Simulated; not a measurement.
# W2N3: S on a N site, part 2 of 3

Aim: put S on a N site into a supercell of W2N3, relax it, and see where its spin, its levels and any extra charge sit.

DFT PBE, scalar-relativistic, plane waves, PAW.

## 4. The neutral defect

The input, input.yaml:

```yaml
crystal:
  lattice:
    - [7.505041, -4.30584, 0.0]
    - [0.0, 8.611679, 0.0]
    - [-3.369379, 0.0, 10.160965]
  atoms:
    - { symbol: W, position: [0.2203690347, 0.4421265271, 0.0050959078] }
    - { symbol: W, position: [0.2299775892, 0.4453881903, 0.5041490532], spin: 0.2 }
    - { symbol: W, position: [0.5513044506, 0.1054918391, 0.0016125771] }
    - { symbol: W, position: [0.5632189108, 0.1128813591, 0.5066270249] }
    - { symbol: W, position: [0.8874826587, 0.7754474485, 0.0033598188] }
    - { symbol: W, position: [0.8986795582, 0.7798760627, 0.507247742] }
    - { symbol: W, position: [0.2201618909, 0.1101015391, 0.4938274043] }
    - { symbol: W, position: [0.2120759315, 0.1060603699, 0.9926599021] }
    - { symbol: W, position: [0.5692921827, 0.7846687572, 0.4997992199], spin: 0.2 }
    - { symbol: W, position: [0.5449856421, 0.7725168693, 0.9936516727] }
    - { symbol: W, position: [0.8855319411, 0.4427903339, 0.494365659] }
    - { symbol: W, position: [0.8746559674, 0.4373512581, 0.987748564] }
    - { symbol: W, position: [0.2203663381, 0.778282933, 0.0050950161] }
    - { symbol: W, position: [0.2299756188, 0.7846250462, 0.5041516141], spin: 0.2 }
    - { symbol: W, position: [0.551302487, 0.4458513077, 0.0016172348] }
    - { symbol: W, position: [0.5632158561, 0.450375662, 0.5066311527] }
    - { symbol: W, position: [0.8874834078, 0.1120735919, 0.003363376] }
    - { symbol: W, position: [0.8986792577, 0.1188410338, 0.5072543808] }
    - { symbol: W, position: [-0.0379184922, 0.4810380465, 0.2525624347], spin: 0.2 }
    - { symbol: W, position: [0.0066070902, 0.5033039987, 0.7627016028] }
    - { symbol: W, position: [0.3392449057, 0.1696263723, 0.2613858801] }
    - { symbol: W, position: [0.3357780234, 0.1678962252, 0.7610159914] }
    - { symbol: W, position: [0.6832331545, 0.8416223821, 0.2629429561] }
    - { symbol: W, position: [0.6725028117, 0.8362605918, 0.7640013623] }
    - { symbol: S, position: [0.2846167621, 0.6423521439, 0.338748164], spin: 0.2 }
    - { symbol: "N", position: [0.2714551572, 0.6357489251, 0.8778793556] }
    - { symbol: "N", position: [0.6072321254, 0.3036365622, 0.3776876244] }
    - { symbol: "N", position: [0.6006212932, 0.3003348569, 0.873876057] }
    - { symbol: "N", position: [0.9452511058, 0.9726525474, 0.3765104368] }
    - { symbol: "N", position: [0.9382526636, 0.9691512256, 0.876576109] }
    - { symbol: "N", position: [0.2836194119, 0.3088939705, 0.3750992401] }
    - { symbol: "N", position: [0.2746614452, 0.3053043636, 0.8729642167] }
    - { symbol: "N", position: [0.6243843887, 0.9805051908, 0.3778202598] }
    - { symbol: "N", position: [0.6080268484, 0.9706599178, 0.873141752] }
    - { symbol: "N", position: [0.9469069143, 0.641943522, 0.3755128747] }
    - { symbol: "N", position: [0.9425427304, 0.6391485341, 0.8715456646] }
    - { symbol: "N", position: [0.2836105629, 0.9747494745, 0.3750980146] }
    - { symbol: "N", position: [0.274654874, 0.9693864778, 0.8729609098] }
    - { symbol: "N", position: [0.6243715795, 0.6439083357, 0.377816055] }
    - { symbol: "N", position: [0.6080199997, 0.6374013829, 0.8731386966] }
    - { symbol: "N", position: [0.9468864147, 0.3049729613, 0.3755126741] }
    - { symbol: "N", position: [0.9425343588, 0.3034187383, 0.8715441384] }
    - { symbol: "N", position: [0.0409676963, 0.6782105387, 0.1215755793] }
    - { symbol: "N", position: [0.0582158259, 0.6860014245, 0.6269464793] }
    - { symbol: "N", position: [0.3826658917, 0.3502514943, 0.1252665115] }
    - { symbol: "N", position: [0.3891315852, 0.3538030864, 0.6273224929] }
    - { symbol: "N", position: [0.7158328526, 0.0167033357, 0.1255867704] }
    - { symbol: "N", position: [0.729043991, 0.0257358432, 0.6310656518] }
    - { symbol: "N", position: [0.0619677791, 0.0310049005, 0.1274220164] }
    - { symbol: "N", position: [0.0677173886, 0.0338789426, 0.6279342014] }
    - { symbol: "N", position: [0.39496278, 0.6975071111, 0.1288131039] }
    - { symbol: "N", position: [0.4025735416, 0.7013063057, 0.6245728262] }
    - { symbol: "N", position: [0.715578361, 0.357811664, 0.123223673] }
    - { symbol: "N", position: [0.7335483912, 0.3667962068, 0.6280189632] }
    - { symbol: "N", position: [0.0409629525, 0.3627922288, 0.1215784585] }
    - { symbol: "N", position: [0.0582122606, 0.3722516446, 0.6269491326] }
    - { symbol: "N", position: [0.3826662373, 0.0324506285, 0.1252662648] }
    - { symbol: "N", position: [0.3891353896, 0.0353703668, 0.6273259287] }
    - { symbol: "N", position: [0.715834187, 0.6991715843, 0.1255892938] }
    - { symbol: "N", position: [0.7290456984, 0.7033493168, 0.631066773] }
magnetization:
  spin_polarized: true
basis:
  ecutwfc: 420
  fft_grid_basis: typed
kpoints:
  mp_grid: { grid: [2, 2, 1] }
hamiltonian:
  xc: pbe
  pseudopotentials: { kind: paw }
scf:
  occupations: { method: gaussian, width: 0.05 }
output:
  forces: true
  stress: false
  eigenvalues: true
  bader: true
  write_density: true
  volumetric_format: npy
  populations: true
```

Started as:

```sh
$ dft run input.yaml --threads 8 --pin off --max-ram 16384MiB --backend cpu --events-out ev --progress --plain --runs-dir out
```

What it wrote:

```text
Warning: RAYON_NUM_THREADS=8 ignored (pool sized by the plan → 8); use --threads N
Engine: dft, aarch64-unknown-linux-gnu
Pseudopotentials: kind: paw
Pseudopotential: W, paw, valence charge 14, recommended cutoff 420 eV (normal), W.paw
Pseudopotential: S, paw, valence charge 6, recommended cutoff 420 eV (normal), S.paw
Pseudopotential: N, paw, valence charge 5, recommended cutoff 420 eV (normal), N.paw
Functional definition: PBE
  parameter kappa = 0.804
  parameter beta = 0.06672455060314922
  exchange = pbe_x(kappa = kappa, mu = beta*pi^2/3)
  correlation = pbe_c(beta = beta)
Crystal: 60 atoms, lattice volume = 656.713 Å³
Basis set: ecut = 420 eV, 12829 PW (Γ), exchange–correlation on 120×120×144 points (8 copies of the dense FFT grid, shifted against one another)
Bands: 319, of which v1, the nominal top of the filled ones, is band 259 counted from 1 (258 counted from 0)
Symmetry: 1 space group operations
Space group: P1 (ITA 1), of the structure as read, at distance tolerance 8.7e-5 Å
Magnetic group: BNS 1.1 (UNI 1), of the structure as read, at distance tolerance 8.7e-5 Å
k-points: 4
Non-local potential: W, projectors of the file, l = 0: 3, l = 1: 2, l = 2: 2, l = 3: 1
Non-local potential: S, projectors of the file, l = 0: 2, l = 1: 2, l = 2: 2
Non-local potential: N, projectors of the file, l = 0: 2, l = 1: 2, l = 2: 1
PAW form: soft (Blöchl's): semilocal exchange-correlation on the pseudo side does not see the compensation charge
PAW one-centre angular grid: W, 590 points (default); XC on 64 Gauss nodes
PAW one-centre angular grid: S, 110 points (default); XC on 64 Gauss nodes
PAW one-centre angular grid: N, 110 points (default); XC on 64 Gauss nodes
Initial density: superposition of atomic densities (chi_scale 0.1, normalization cell, long waves kept (reshape's long-wave potential 0.02 eV rms))
Starting moments: Σ|m| = 1 μB on 5 of 60 sites
Initial wavefunctions: pseudopotential atomic-orbital guess
Functional: x = pbe(κ = 0.804, μ = 0.2195149727645171), c = pbe(β = 0.06672455060314922)
SCF iter   1: F=—  HF=-263649.609879 eV  |F-HF|=—  |Δ(HF+E_count)|=         —  Δρ=7.94e-2 (↑7.94e-2 ↓7.91e-2)  dr2=2.04e2  dr2_m=2.84e-2  M=0.283 μB ∫|m|=0.347 μB  β_m=0.30  ethr=3.10e-3  ⟨swp⟩=6.0  Hψ=9429  notcnv=0  defer=117
Mixer restart at iter 1: flushing history
preconditioner: auto → Kerker (q_TF=auto, 2.622 Å⁻¹)  [metal: Δε(μ)=0.047 eV  Ē_g=10.814 eV  σ=0.050 eV  W_gap=0.47  n_scr=208 (ndim 8)  ℏωp=26.1 eV  f_vac=0.001  D(μ)=11.03/eV (n_scr^D=62)]
spin=Collinear: Kerker preconditioning applied to the charge; magnetization (m = ρ↑ − ρ↓) channel mixes plain (no charge-response kernel on spin).
SCF iter   2: F=—  HF=-263612.353014 eV  |F-HF|=—  |Δ(HF+E_count)|=    3.73e1  Δρ=3.88e-2 (↑3.88e-2 ↓3.82e-2)  dr2=4.85e1  dr2_m=1.81e-2  M=0.053 μB ∫|m|=0.149 μB  β_m=0.42  ethr=3.10e-3  ⟨swp⟩=3.0  Hψ=4363  notcnv=0  defer=416
[... 1 line left out ...]
spin=Collinear: Resta preconditioning applied to the charge; magnetization (m = ρ↑ − ρ↓) channel mixes plain (no charge-response kernel on spin).
[... 18 lines left out ...]
SCF iter  21: F=—  HF=-263602.681803 eV  |F-HF|=—  |Δ(HF+E_count)|=   5.01e-7  Δρ=1.67e-6 (↑1.33e-6 ↓1.67e-6)  dr2=2.32e-8  dr2_m=9.68e-9  M=0.021 μB ∫|m|=0.023 μB  β_m=1.00  ethr=5.78e-12  ⟨swp⟩=5.0  Hψ=7734  notcnv=0  defer=400
SCF iter  22: F=—  HF=-263602.681803 eV  |F-HF|=—  |Δ(HF+E_count)|=   2.55e-7  Δρ=8.30e-7 (↑5.23e-7 ↓8.30e-7)  dr2=1.19e-8  dr2_m=1.40e-9  M=0.006 μB ∫|m|=0.006 μB  β_m=1.00  ethr=4.50e-12  ⟨swp⟩=5.0  Hψ=8452  notcnv=0  defer=400
SCF iter  23: F=-263602.681803 eV  HF=-263602.681803 eV  |F-HF|=1.26e-8  |Δ(HF+E_count)|=   1.81e-8  Δρ=5.44e-7 (↑5.31e-7 ↓5.44e-7)  dr2=1.42e-8  dr2_m=4.02e-10  M=0.003 μB ∫|m|=0.003 μB  ethr=2.31e-12  ⟨swp⟩=11.0  Hψ=14040  notcnv=0
SCF 1 converged in 23 iterations: F = -263602.681803 eV  dr2 = 1.42e-8
SCF converged after 23 iterations
Magnetization: 0.0031 μB (258.5016 up, 258.4984 down)
Absolute magnetization: 0.0035 μB (∫|ρ↑−ρ↓|, with the PAW one-centre terms)
Spin contamination: 0.0000 ħ² per cell (⟨S²⟩ above its minimum at these occupations)
Per-site moments (μB) at R_I (Å): [(1.5204218378131915e-5, 0.8625425589605112), (2.9968035062119615e-5, 0.8599993226407268), (2.8851016916370887e-5, 0.8605670787314733), (2.1453466248216823e-5, 0.8641832906675033), (2.4653971927030895e-5, 0.8509432287678739), (1.8385046256279993e-5, 0.8599240802384588), (1.6209439198224562e-5, 0.8456739855992318), (1.1747984506940757e-5, 0.8413301590174768), (8.218337986716865e-5, 0.8532302571215699), (-7.154140638459707e-7, 0.8401892463854725), (2.0556461556209405e-5, 0.8534205911039194), (5.201147645511774e-6, 0.8390676421905846), (1.5181875883439424e-5, 0.8625329365025447), (2.9932220062674494e-5, 0.8600160784409638), (2.88698106468417e-5, 0.860547317488725), (2.1493098990495335e-5, 0.8641686534956615), (2.460782386711629e-5, 0.8509342050293258), (1.8455314851944994e-5, 0.8599159548460998), (0.0004008056894105459, 0.7963676784378092), (2.7537943364679604e-5, 0.8175850156508943), (0.00012917814993704285, 0.826949844989584), (0.00010333748627397815, 0.8144949757420759), (0.00021301537912094147, 0.8083365006041603), (5.464416902636104e-5, 0.8164129335849722), (0.00011006184833836031, 0.9422986395600741), (2.2168540982403455e-5, 0.8175850156508943), (1.0584068148381992e-5, 0.826949844989584), (4.407842298189507e-6, 0.8144949757420759), (9.933254432705175e-6, 0.8083365006041603), (1.9260500310148262e-5, 0.8164129335849722), (-1.8510989051531924e-6, 0.82975965819384), (5.289744408836928e-6, 0.8337080799659706), (9.786776921884394e-7, 0.8403342297119659), (6.439816314686693e-6, 0.8264831079919559), (-1.681025251751658e-6, 0.819318970999368), (-3.6088629523060033e-7, 0.8282448539905561), (-1.8456559683308357e-6, 0.829714528179957), (5.3107133256503e-6, 0.8336603653640623), (9.945246793978232e-7, 0.8402773843084187), (6.453369010751566e-6, 0.8264335842982202), (-1.6189470052925192e-6, 0.8192697612814829), (-3.382989889295562e-7, 0.8281802019961235), (-2.6272579576333254e-6, 0.8509432287678739), (7.311201714521684e-6, 0.8599240802384588), (-9.99491906687235e-7, 0.8625425589605112), (2.0157692706051927e-6, 0.8599993226407268), (7.00918454394678e-6, 0.8571780020361974), (8.06288446589673e-6, 0.8532302571215699), (5.863639306380616e-7, 0.8626495901065838), (3.835419185096274e-6, 0.8526665942965883), (5.8291081843004584e-5, 0.8639660630013946), (4.480168378171213e-5, 0.8654391383704868), (2.247529633193282e-5, 0.7963676784378092), (-1.141725021897503e-6, 0.8628530263443435), (-2.6399384843865026e-6, 0.8509342050293258), (7.30235704642599e-6, 0.8599159548460998), (-1.010827793476844e-6, 0.8625329365025447), (2.0003904312766914e-6, 0.8600160784409638), (7.014600395648135e-6, 0.8571014875727011), (8.063042585238904e-6, 0.8532466541626609)]
Free energy (F): -263602.681803 eV
Harris-Foulkes:  -263602.681803 eV  (|F-HF|=1.26e-8)
Internal energy: -263602.661029 eV  (E = F + TS)
E sigma→0 (E₀):  -263602.671416 eV
Entropy (-TS):   -0.020774 eV (-0.346 meV/atom)
Fermi energy:    17.137843 eV
--- Per-component energies (eV) ---
  E_band       = -2879.657410
  E_kinetic    = 15521.675494
  E_local      = -28707.470597  (includes V_loc(G=0)·N_el)
  E_nonlocal   = 1600.692091
  E_hartree    = 10435.668585
  E_xc         = -8621.943252
  E_vxc        = -8511.256132  (∫ρ·V_xc dr)
  E_paw        = -210538.009927  (= ΣΔE_a)
  E_vpaw       = -3654.638203  (= ΣTr[D̂ρ^β])
  E_aug_tail   = 0.002234  (compensation charges beyond the density's cutoff)
  E_ewald      = -43293.275658
  E_smearing   = -0.020774  (= −TS)
  E_closure    = 0.000000  (closes the sum)
  Σ components = -263602.681803   (vs F -263602.681803, Δ=0.00e0)
--- Forces (eV/Å), atoms counted from 1 ---
  atom   1  W     -0.00136141     0.00059534     0.00166186
  atom   2  W     -0.00089225    -0.00315482    -0.00202949
  atom   3  W     -0.00216860     0.00044050     0.00185890
  atom   4  W      0.00095265     0.00081930    -0.00008799
  atom   5  W      0.00063082     0.00017546     0.00282687
  atom   6  W      0.00195140    -0.00163505     0.00066399
  atom   7  W     -0.00074696    -0.00003423    -0.00420590
  atom   8  W      0.00248314    -0.00046415     0.00366009
  atom   9  W      0.00160376    -0.00059908    -0.00104535
  atom  10  W      0.00117851    -0.00058526     0.00066718
  atom  11  W     -0.00249293    -0.00113465    -0.00059238
  atom  12  W      0.00069132    -0.00050650     0.00150522
  atom  13  W     -0.00125937    -0.00139096     0.00155043
  atom  14  W     -0.00086540     0.00436450    -0.00057830
  atom  15  W     -0.00170198    -0.00008194     0.00094897
  atom  16  W      0.00179099    -0.00072798    -0.00098972
  atom  17  W      0.00013004    -0.00003246     0.00243507
  atom  18  W      0.00208379     0.00184316     0.00020735
  atom  19  W      0.00721122     0.00047002     0.00605351
  atom  20  W      0.00279770     0.00116872     0.00613794
  atom  21  W     -0.00180822     0.00084568    -0.00567833
  atom  22  W     -0.00188809     0.00050310     0.00365348
  atom  23  W     -0.00148577     0.00082227    -0.00663624
  atom  24  W     -0.00169182     0.00058733     0.00141343
  atom  25  S      0.00172269    -0.00166182    -0.00020578
  atom  26  N     -0.00073537    -0.00010282    -0.00062674
  atom  27  N      0.00155756     0.00017502     0.00271778
  atom  28  N     -0.00057058    -0.00014600     0.00144757
  atom  29  N      0.00031878    -0.00078479     0.00133973
  atom  30  N     -0.00258127    -0.00052421    -0.00079017
  atom  31  N     -0.00055665     0.00094479     0.00083350
  atom  32  N      0.00152357    -0.00046698    -0.00054746
  atom  33  N     -0.00247680     0.00076488    -0.00050042
  atom  34  N      0.00053096     0.00042788    -0.00039916
  atom  35  N     -0.00061877    -0.00138224    -0.00043761
  atom  36  N     -0.00035290    -0.00124582     0.00023745
  atom  37  N     -0.00025537    -0.00027467     0.00100601
  atom  38  N      0.00157724     0.00087588    -0.00032173
  atom  39  N     -0.00208525    -0.00103616    -0.00007340
  atom  40  N      0.00035167    -0.00083300     0.00028902
  atom  41  N      0.00056105     0.00250750    -0.00005819
  atom  42  N     -0.00016456     0.00148512     0.00080861
  atom  43  N     -0.00225892     0.00140255    -0.00180213
  atom  44  N      0.00021339    -0.00054955    -0.00064683
  atom  45  N      0.00066531    -0.00039106     0.00064675
  atom  46  N      0.00087109    -0.00040883     0.00092773
  atom  47  N      0.00105330     0.00038188    -0.00155976
  atom  48  N     -0.00120008    -0.00055377    -0.00070792
  atom  49  N      0.00048650    -0.00015639    -0.00060994
  atom  50  N      0.00042157    -0.00015025     0.00056223
  atom  51  N     -0.00057838    -0.00039491    -0.00166564
  atom  52  N     -0.00024131    -0.00007896    -0.00254364
  atom  53  N     -0.00461105    -0.00018521    -0.00486414
  atom  54  N      0.00040003    -0.00011259    -0.00174112
  atom  55  N     -0.00122543    -0.00078771    -0.00143760
  atom  56  N      0.00095283     0.00049158    -0.00066098
  atom  57  N      0.00093872     0.00068355     0.00050136
  atom  58  N      0.00111746     0.00020704     0.00035895
  atom  59  N      0.00120154    -0.00079884    -0.00189691
  atom  60  N     -0.00109008     0.00039051    -0.00101945
  max |Σ_I F_I| component: 3.95e-5 eV/Å
--- Band table (eV; the first three rows and the last of 8) ---
[... 4 lines left out ...]
--- Löwdin populations: 60 sites ---
  site symbol       q [e]    m [muB]
     0      W     13.0042     0.0000
     1      W     13.0978     0.0001
     2      W     13.0094     0.0001
     3      W     13.0026     0.0000
     4      W     13.0052     0.0000
     5      W     12.9972     0.0000
     6      W     13.0379     0.0000
     7      W     13.0290     0.0000
     8      W     13.1827     0.0001
     9      W     13.0303    -0.0000
    10      W     13.0436     0.0000
    11      W     13.0354     0.0000
    12      W     13.0041     0.0000
    13      W     13.0978     0.0001
    14      W     13.0093     0.0001
    15      W     13.0026     0.0000
    16      W     13.0052     0.0000
    17      W     12.9971     0.0000
    18      W     12.7763     0.0008
    19      W     12.6332     0.0001
    20      W     12.6316     0.0002
    21      W     12.6426     0.0002
    22      W     12.6296     0.0004
    23      W     12.6530     0.0001
    24      S      5.8952     0.0002
    25      N      5.6137     0.0000
    26      N      5.6319     0.0000
    27      N      5.6135     0.0000
    28      N      5.6128     0.0000
    29      N      5.6084     0.0000
    30      N      5.6298    -0.0000
    31      N      5.6256     0.0000
    32      N      5.6346    -0.0000
    33      N      5.6188     0.0000
    34      N      5.6269    -0.0000
    35      N      5.6166    -0.0000
    36      N      5.6298    -0.0000
    37      N      5.6256     0.0000
    38      N      5.6346    -0.0000
    39      N      5.6188     0.0000
    40      N      5.6268    -0.0000
    41      N      5.6166    -0.0000
    42      N      5.6864    -0.0000
    43      N      5.6760     0.0000
    44      N      5.6808    -0.0000
    45      N      5.6702     0.0000
    46      N      5.6807     0.0000
    47      N      5.6725     0.0000
    48      N      5.6880    -0.0000
    49      N      5.6784     0.0000
    50      N      5.7154     0.0001
    51      N      5.6807     0.0001
    52      N      5.6303     0.0000
    53      N      5.6764    -0.0000
    54      N      5.6864    -0.0000
    55      N      5.6759     0.0000
    56      N      5.6808    -0.0000
    57      N      5.6702     0.0000
    58      N      5.6807     0.0000
    59      N      5.6725     0.0000
  spilling = 0.005338 (of n_electrons = 517.000000)
--- Bader charges: 60 sites ---
  site symbol  charge [e]  shift [e]    m [muB]
     0      W      1.8350     0.0016     0.0000
     1      W      1.7471     0.0020     0.0001
     2      W      1.8336     0.0014     0.0000
     3      W      1.8392     0.0015     0.0000
     4      W      1.8370     0.0015     0.0000
     5      W      1.8555     0.0013     0.0000
     6      W      1.7965     0.0009     0.0000
     7      W      1.8104     0.0009     0.0000
     8      W      1.6630     0.0017     0.0001
     9      W      1.8098     0.0008     0.0000
    10      W      1.7911     0.0009     0.0000
    11      W      1.7986     0.0008     0.0000
    12      W      1.8351     0.0016     0.0000
    13      W      1.7473     0.0020     0.0001
    14      W      1.8337     0.0014     0.0000
    15      W      1.8393     0.0015     0.0000
    16      W      1.8372     0.0015     0.0000
    17      W      1.8557     0.0013     0.0000
    18      W      2.2914     0.0008     0.0008
    19      W      2.4338     0.0008     0.0000
    20      W      2.4306     0.0005     0.0002
    21      W      2.4263     0.0008     0.0002
    22      W      2.4257     0.0007     0.0004
    23      W      2.4061     0.0007     0.0001
    24      S     -0.7053     0.0035     0.0002
    25      N     -1.3365     0.0002     0.0000
    26      N     -1.3397     0.0002     0.0000
    27      N     -1.3325     0.0002     0.0000
    28      N     -1.3290     0.0003     0.0000
    29      N     -1.3328     0.0002     0.0000
    30      N     -1.3260     0.0004     0.0000
    31      N     -1.3156     0.0005     0.0000
    32      N     -1.3196     0.0005     0.0000
    33      N     -1.3195     0.0003     0.0000
    34      N     -1.3299     0.0001     0.0000
    35      N     -1.3099     0.0004     0.0000
    36      N     -1.3260     0.0004     0.0000
    37      N     -1.3156     0.0005     0.0000
    38      N     -1.3196     0.0005     0.0000
    39      N     -1.3195     0.0003     0.0000
    40      N     -1.3299     0.0001     0.0000
    41      N     -1.3099     0.0004     0.0000
    42      N     -1.3172     0.0008     0.0000
    43      N     -1.3194     0.0008     0.0000
    44      N     -1.3273     0.0008     0.0000
    45      N     -1.3104     0.0008     0.0000
    46      N     -1.3307     0.0007     0.0000
    47      N     -1.3096     0.0008     0.0000
    48      N     -1.3184     0.0010     0.0000
    49      N     -1.3289     0.0006     0.0000
    50      N     -1.3183     0.0011     0.0001
    51      N     -1.3267     0.0009     0.0001
    52      N     -1.3210     0.0005     0.0001
    53      N     -1.3199     0.0008     0.0000
    54      N     -1.3172     0.0008     0.0000
    55      N     -1.3194     0.0008     0.0000
    56      N     -1.3273     0.0008     0.0000
    57      N     -1.3105     0.0008     0.0000
    58      N     -1.3307     0.0007     0.0000
    59      N     -1.3096     0.0008     0.0000
  estimated error of the sums over rays = 8.9e-4 e
```

Wall time 2.6 min (8 threads of Arm Neoverse V2, shared host); peak memory 6.1 GiB.

Density of the defect cell less that of the perfect one in a lattice plane of the grid's cell (edges 8.65 and 10.71 Å, at 0.636 of the third edge), which holds S and N.

Values in e/Å³, 12 rows by 10 columns:
```
-0.19  0.00  0.04  0.17  0.01  0.03  0.09 -0.08  0.01  0.06
-0.07  0.02 -0.07 -0.15  0.00  0.05  0.00 -0.04  0.02  0.23
-0.01  0.01 -0.01 -0.01 -0.01  0.00 -0.01  0.01  0.01  0.01
-0.11  0.10  0.00 -0.06 -0.09  0.01 -0.03  0.10  0.06 -0.01
-0.17  0.04 -0.01 -0.09  0.08  0.00 -0.12 -0.12  0.02 -0.03
 0.00 -0.04 -0.01 -0.02 -0.05 -0.12  0.01  0.00 -0.05  0.01
 0.00 -0.03 -0.33 -1.60  0.08 -0.06  0.01  0.23  0.00  0.11
-0.13 -0.12 -0.35 -1.28  0.32 -0.09 -0.29  0.05  0.00  0.00
-0.03 -0.20  0.34  0.42  0.05 -0.02 -0.02  0.00  0.00  0.01
 0.13 -0.18  0.01  0.07  0.08 -0.01  0.01  0.06  0.00  0.02
 0.35 -0.04  0.01  0.03 -0.08  0.00  0.04 -0.01 -0.01  0.07
 0.00  0.03  0.01  0.00  0.01  0.03  0.00  0.00  0.04  0.00
```
Columns run along the first of these edges and rows up along the second, over one cell in 10 and 12 even steps from the bottom left corner. Atoms in the plane (fractional): S at (0.28, 0.34), N at (0.27, 0.88), N at (0.95, 0.38), N at (0.94, 0.87), N at (0.62, 0.38), N at (0.61, 0.87).

(Part 2 of 3 ends here.)
